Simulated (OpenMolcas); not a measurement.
# Ni⁴⁺ among point charges: CASSCF and CASPT2 levels and susceptibility, part 2 of 2

Aim: the splitting of the states of Ni⁴⁺ in the field of 6 point charges, its lowest levels with spin-orbit coupling and its magnetic susceptibility.

OpenMolcas 26.06; ANO-RCC-VTZP, DKH2, active space 6 electrons in 5 orbitals (3d), orbitals: per spin and parity. Surroundings: 6 point charges of -1 e arranged as an octahedron (Oh), 2.08 Å from the ion. The steps go on from the part before.

## Step 7: CASPT2: IPEA 0.25, imaginary shift 0.1 (closed shells correlated: 3s 3p)

Contents of a.inp:

```
>>> COPY JOB001 $Project.JobIph
&CASPT2
Multistate=5 1 2 3 4 5
NoMult
Frozen=2 3
IPEA=0.25
Imaginary=0.1
MaxIter=60
WThr=0.0 0.3 0.05
PrWF=0.5
NoMix
>>> COPY JOB002 $Project.JobIph
&CASPT2
Multistate=45 1 2 3 4 5 6 7 8 9 10 11 12 13 14 15 16 17 18 19 20 21 22
23 24 25 26 27 28 29 30 31 32 33 34 35 36 37 38 39 40 41 42 43 44 45
NoMult
Frozen=2 3
IPEA=0.25
Imaginary=0.1
MaxIter=60
WThr=0.0 0.3 0.05
PrWF=0.5
NoMix
>>> COPY JOB003 $Project.JobIph
&CASPT2
Multistate=50 1 2 3 4 5 6 7 8 9 10 11 12 13 14 15 16 17 18 19 20 21 22
23 24 25 26 27 28 29 30 31 32 33 34 35 36 37 38 39 40 41 42 43 44 45 46
47 48 49 50
NoMult
Frozen=2 3
IPEA=0.25
Imaginary=0.1
MaxIter=60
WThr=0.0 0.3 0.05
PrWF=0.5
NoMix
```

Run with:

```console
$ OMP_NUM_THREADS=1 MOLCAS_MEM=1689 MOLCAS_PROJECT=a pymolcas a.inp > a.log
```

Standard output:

```text
Orbital specifications:
      -----------------------

      Symmetry species                           1   2
                                                ag  au
      Frozen orbitals                            2   3
      Inactive orbitals                          1   3
      Active orbitals                            5   0
      Secondary orbitals                        22  23
      Deleted orbitals                           0   0
      Number of basis functions                 30  29
Type of calculation                        SS-CASPT2
      Fock operator                              state-specific
      IPEA shift                                 0.25
      Real shift                                 0.00
      Imaginary shift                            0.10
      The input orbitals will be transformed to quasi-canonical
Reference energy:       -1521.1691960227
      E2 (Non-variational):      -0.4566879548
      Shift correction:          -0.0000454103
      E2 (Variational):          -0.4567333650
      Total energy:           -1521.6259293878
      Residual norm:              0.0000003805
      Reference weight:           0.96098
      Contributions to the CASPT2 correlation energy
      Active & Virtual Only:         -0.1241543941
      One Inactive Excited:          -0.2336894253
      Two Inactive Excited:          -0.0988441354
Reference energy:       -1521.1691960227
      E2 (Non-variational):      -0.4565029252
      Shift correction:          -0.0000452481
      E2 (Variational):          -0.4565481733
      Total energy:           -1521.6257441960
      Residual norm:              0.0000003762
      Reference weight:           0.96103
      Contributions to the CASPT2 correlation energy
      Active & Virtual Only:         -0.1240889850
      One Inactive Excited:          -0.2335950847
      Two Inactive Excited:          -0.0988188555
::    CASPT2 Root  1     Total energy:  -1521.62592939
::    CASPT2 Root  2     Total energy:  -1521.62574420
::    CASPT2 Root  3     Total energy:  -1521.62585374
::    CASPT2 Root  4     Total energy:  -1521.62193039
::    CASPT2 Root  5     Total energy:  -1521.62192023
Orbital specifications:
      -----------------------

      Symmetry species                           1   2
                                                ag  au
      Frozen orbitals                            2   3
      Inactive orbitals                          1   3
      Active orbitals                            5   0
      Secondary orbitals                        22  23
      Deleted orbitals                           0   0
      Number of basis functions                 30  29
Type of calculation                        SS-CASPT2
      Fock operator                              state-specific
      IPEA shift                                 0.25
      Real shift                                 0.00
      Imaginary shift                            0.10
      The input orbitals will be transformed to quasi-canonical
Reference energy:       -1521.0371057736
      E2 (Non-variational):      -0.4637858913
      Shift correction:          -0.0000445092
      E2 (Variational):          -0.4638304006
      Total energy:           -1521.5009361742
      Residual norm:              0.0000001326
      Reference weight:           0.96060
      Contributions to the CASPT2 correlation energy
      Active & Virtual Only:         -0.1256370116
      One Inactive Excited:          -0.2458679495
      Two Inactive Excited:          -0.0922809303
Reference energy:       -1521.0371057736
      E2 (Non-variational):      -0.4637892539
      Shift correction:          -0.0000445131
      E2 (Variational):          -0.4638337670
      Total energy:           -1521.5009395406
      Residual norm:              0.0000001324
      Reference weight:           0.96060
      Contributions to the CASPT2 correlation energy
      Active & Virtual Only:         -0.1256307777
      One Inactive Excited:          -0.2458841588
      Two Inactive Excited:          -0.0922743174
::    CASPT2 Root  1     Total energy:  -1521.50093617
::    CASPT2 Root  2     Total energy:  -1521.50093954
::    CASPT2 Root  3     Total energy:  -1521.50094123
::    CASPT2 Root  4     Total energy:  -1521.50013165
::    CASPT2 Root  5     Total energy:  -1521.50010863
::    CASPT2 Root  6     Total energy:  -1521.50009777
::    CASPT2 Root  7     Total energy:  -1521.49864684
::    CASPT2 Root  8     Total energy:  -1521.49835560
::    CASPT2 Root  9     Total energy:  -1521.49892946
::    CASPT2 Root 10     Total energy:  -1521.49884294
::    CASPT2 Root 11     Total energy:  -1521.49889215
::    CASPT2 Root 12     Total energy:  -1521.50145969
::    CASPT2 Root 13     Total energy:  -1521.50154104
::    CASPT2 Root 14     Total energy:  -1521.50149555
::    CASPT2 Root 15     Total energy:  -1521.49080760
::    CASPT2 Root 16     Total energy:  -1521.49082620
::    CASPT2 Root 17     Total energy:  -1521.49060222
::    CASPT2 Root 18     Total energy:  -1521.49054891
::    CASPT2 Root 19     Total energy:  -1521.49038001
::    CASPT2 Root 20     Total energy:  -1521.49064743
::    CASPT2 Root 21     Total energy:  -1521.48935685
::    CASPT2 Root 22     Total energy:  -1521.47389869
::    CASPT2 Root 23     Total energy:  -1521.47389679
::    CASPT2 Root 24     Total energy:  -1521.47390714
::    CASPT2 Root 25     Total energy:  -1521.47173523
::    CASPT2 Root 26     Total energy:  -1521.47159626
::    CASPT2 Root 27     Total energy:  -1521.47072793
::    CASPT2 Root 28     Total energy:  -1521.47145816
::    CASPT2 Root 29     Total energy:  -1521.47072647
::    CASPT2 Root 30     Total energy:  -1521.47027392
Orbital specifications:
      -----------------------

      Symmetry species                           1   2
                                                ag  au
      Frozen orbitals                            2   3
      Inactive orbitals                          1   3
      Active orbitals                            5   0
      Secondary orbitals                        22  23
      Deleted orbitals                           0   0
      Number of basis functions                 30  29
Type of calculation                        SS-CASPT2
      Fock operator                              state-specific
      IPEA shift                                 0.25
      Real shift                                 0.00
      Imaginary shift                            0.10
      The input orbitals will be transformed to quasi-canonical
Reference energy:       -1520.9723251975
      E2 (Non-variational):      -0.4631991386
      Shift correction:          -0.0000432439
      E2 (Variational):          -0.4632423825
      Total energy:           -1521.4355675800
      Residual norm:              0.0000000878
      Reference weight:           0.96111
      Contributions to the CASPT2 correlation energy
      Active & Virtual Only:         -0.1253099118
      One Inactive Excited:          -0.2479310442
      Two Inactive Excited:          -0.0899581826
Reference energy:       -1520.9713523100
      E2 (Non-variational):      -0.4650722090
      Shift correction:          -0.0000441936
      E2 (Variational):          -0.4651164026
      Total energy:           -1521.4364687127
      Residual norm:              0.0000000970
      Reference weight:           0.96071
      Contributions to the CASPT2 correlation energy
      Active & Virtual Only:         -0.1258165397
      One Inactive Excited:          -0.2497944719
      Two Inactive Excited:          -0.0894611974
::    CASPT2 Root  1     Total energy:  -1521.43556758
::    CASPT2 Root  2     Total energy:  -1521.43646871
::    CASPT2 Root  3     Total energy:  -1521.43697008
::    CASPT2 Root  4     Total energy:  -1521.43670128
::    CASPT2 Root  5     Total energy:  -1521.43632598
::    CASPT2 Root  6     Total energy:  -1521.43636629
::    CASPT2 Root  7     Total energy:  -1521.43640982
::    CASPT2 Root  8     Total energy:  -1521.43542034
::    CASPT2 Root  9     Total energy:  -1521.43370696
::    CASPT2 Root 10     Total energy:  -1521.43410578
::    CASPT2 Root 11     Total energy:  -1521.43384620
::    CASPT2 Root 12     Total energy:  -1521.43386613
::    CASPT2 Root 13     Total energy:  -1521.43405723
::    CASPT2 Root 14     Total energy:  -1521.43435800
::    CASPT2 Root 15     Total energy:  -1521.43231914
::    CASPT2 Root 16     Total energy:  -1521.43265809
::    CASPT2 Root 17     Total energy:  -1521.43265894
::    CASPT2 Root 18     Total energy:  -1521.43194894
::    CASPT2 Root 19     Total energy:  -1521.43201259
::    CASPT2 Root 20     Total energy:  -1521.42780022
::    CASPT2 Root 21     Total energy:  -1521.42780107
::    CASPT2 Root 22     Total energy:  -1521.42784054
::    CASPT2 Root 23     Total energy:  -1521.40724264
::    CASPT2 Root 24     Total energy:  -1521.40251919
::    CASPT2 Root 25     Total energy:  -1521.40256209
::    CASPT2 Root 26     Total energy:  -1521.40251401
::    CASPT2 Root 27     Total energy:  -1521.39892357
::    CASPT2 Root 28     Total energy:  -1521.39892214
::    CASPT2 Root 29     Total energy:  -1521.36035430
::    CASPT2 Root 30     Total energy:  -1521.35849285
```

This run took 19 s in all on 1 thread of Arm Neoverse N1, shared host.

SS-CASPT2: lowest energy less the reference's lowest, -0.4566 hartree; reference weights 0.950 to 0.961.

Spin-free states, with their symmetry labels:

| state | degeneracy | E (cm-1) | free-ion L (%) |
| --- | --- | --- | --- |
| 5T2 | 3 | 0 | D (100) |
| 5E | 2 | 860 | D (100) |
| 3T1 | 3 | 27290 | P (89) |
| 3T1 | 3 | 27413 | H (99) |
| 3T2 | 3 | 27594 | H (100) |
| 3T1 | 3 | 27863 | H (98) |
| 3E | 2 | 27948 | H (100) |
| 3T2 | 3 | 29650 | F (99) |
| 3T1 | 3 | 29699 | F (88) |
| 3A2 | 1 | 29955 | F (100) |
| 3T2 | 3 | 33347 | G (99) |
| 3E | 2 | 33838 | G (100) |
| 3T1 | 3 | 33990 | G (99) |
| 3A1 | 1 | 34143 | G (100) |
| 1T1 | 3 | 41509 | I (97) |
| 1T2 | 3 | 41585 | I (100) |
| 1A1 | 1 | 41761 | I (93) |
| 1A2 | 1 | 41793 | I (100) |
| 3T2 | 3 | 41853 | D (100) |
| 1A1 | 1 | 42026 | G (92) |
| 1E | 2 | 42113 | I (97) |
| 1T2 | 3 | 42130 | I (99) |
| 3E | 2 | 42237 | D (100) |
| 1T1 | 3 | 42424 | G (97) |

With spin-orbit coupling:

```tsv
E (cm-1)	Degeneracy	Label	2S+1
0	3	T2	5
150	2	E	5
200	3	T1	5
310	1	A1	5
840	3	T1	5
1020	3	T2	5
1610	1	A2	5
1820	3	T2	5
1930	2	E	5
2170	3	T1	5
2330	1	A1	5
26930	3	T2	3
26930	2	E	3
27770	2	E	3
27800	3	T2	3
27920	1	A2	3
28080	3	T2	3
28100	3	T1	3
28140	1	A1	3
28230	3	T1	3
28360	1	A1	3
28390	3	T2	3
28450	2	E	3
28460	3	T1	3
```

Powder χT (cm³ K/mol): 3.66 at 2 K, 3.70 at 5 K, 3.78 at 10 K, 3.94 at 20 K, 4.39 at 50 K, 4.90 at 100 K, 5.13 at 150 K, 5.25 at 200 K, 5.30 at 250 K, 5.33 at 300 K.

## Step 8: The methods side by side

A. CASSCF
B. SS-CASPT2, IPEA 0.25, imaginary shift 0.1 (closed shells correlated: 3s 3p)

| method | ground state | first state of that spin (cm-1) | first gap with spin-orbit (cm-1) | χT at 300 K |
| --- | --- | --- | --- | --- |
| A | 5T2 | 5E 710.5 | 132.9 | 5.41 |
| B | 5T2 | 5E 859.7 | 153.4 | 5.33 |

## Step 9: Results

What follows sums up all 2 parts.

| quantity | value |
| --- | --- |
| method | SS-CASPT2, IPEA 0.25, imaginary shift 0.1 (closed shells correlated: 3s 3p) |
| spin-free ground state | 5T2, 3-fold in its orbital part |
| first state of the same spin within the active space | 5E at 860 cm⁻¹ |
| lowest level | 3-fold T2 |
| next level | 153.4 cm⁻¹ |
| χT at 300 K | 5.33 cm³ K/mol |
| effective moment at 300 K | 6.53 μB |

Cost by method:

| method | time of its own steps | time with the reference |
| --- | --- | --- |
| A. CASSCF | 36 s | 36 s |
| B. SS-CASPT2, IPEA 0.25, imaginary shift 0.1, +3s 3p | 19 s | 55 s |

Times are of one thread on a shared host.

What this shows: The spin-free ground state (5T2) comes to 100 % from free-ion D terms and keeps the highest spin of the shell. χT at 300 K is 5.33, against 3.01 cm³ K/mol for the spin alone, so orbital moment adds to it. An active space of the d shell alone favours high spin; real ions in strong fields can be low spin. CASPT2 does not keep the components of a term degenerate, and the means are used. The field of point charges can differ much from that of real complexes. With metal d orbitals alone active, the gaps between spin states are rough; where two lie within a few thousand cm-1, their order is open. Point charges carry no covalency, so the field is a model and not that of real ligands.
